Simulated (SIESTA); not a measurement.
## PtW in SIESTA: the effect of basis

The system is PtW.

```
Pt W
1.0
     1.40669    0.81215    4.61013
    -1.40669    0.81215    4.61013
     0.00000   -1.62430    4.61013
Pt W
1 1
Direct
  0.00000 0.00000 0.00000
  0.50000 0.50000 0.50000
```

The cell comes from a database or a generator and needn't be the stable form of this composition.

Alike in all runs:

```yaml
Program: SIESTA 5.4.2
Task: single point
Functional: PBE
Potentials_or_basis: PseudoDojo 0.4 standard (PBE files)
Grid_cutoff: 800 Ry
Energy_shift: 0.003 Ry
k_mesh: 11 × 11 × 11
Occupations: fermi-dirac, width 0.05 eV
Spin: no spin polarisation
```

```csv
basis,pressure (GPa)
SZ,6.1
SZP,?
DZ,-0.9
DZP,1.4
DZDP,1.7
TZP,1.3
TZDP,1.3
```

Q: What does the run with basis SZP give?

A: Pressure 5.3 GPa.

Caveats: short orbitals over semicore shells can move pressures by several GPa; the basis of atomic orbitals isn't converged, which shifts pressures, moduli and gaps; the basis has no polarisation orbitals (some runs).

Timing: 7 timed runs behind this (PBE single point; inputs of 2 atoms) took 40 s to 4 min of wall time each (median 2.3 min), on one thread of AMD EPYC 9R45 (Zen 5). Launch command of the longest: `siesta < PtW.fdf > PtW.out 2>&1`. The hosts were shared, so the times are rough.
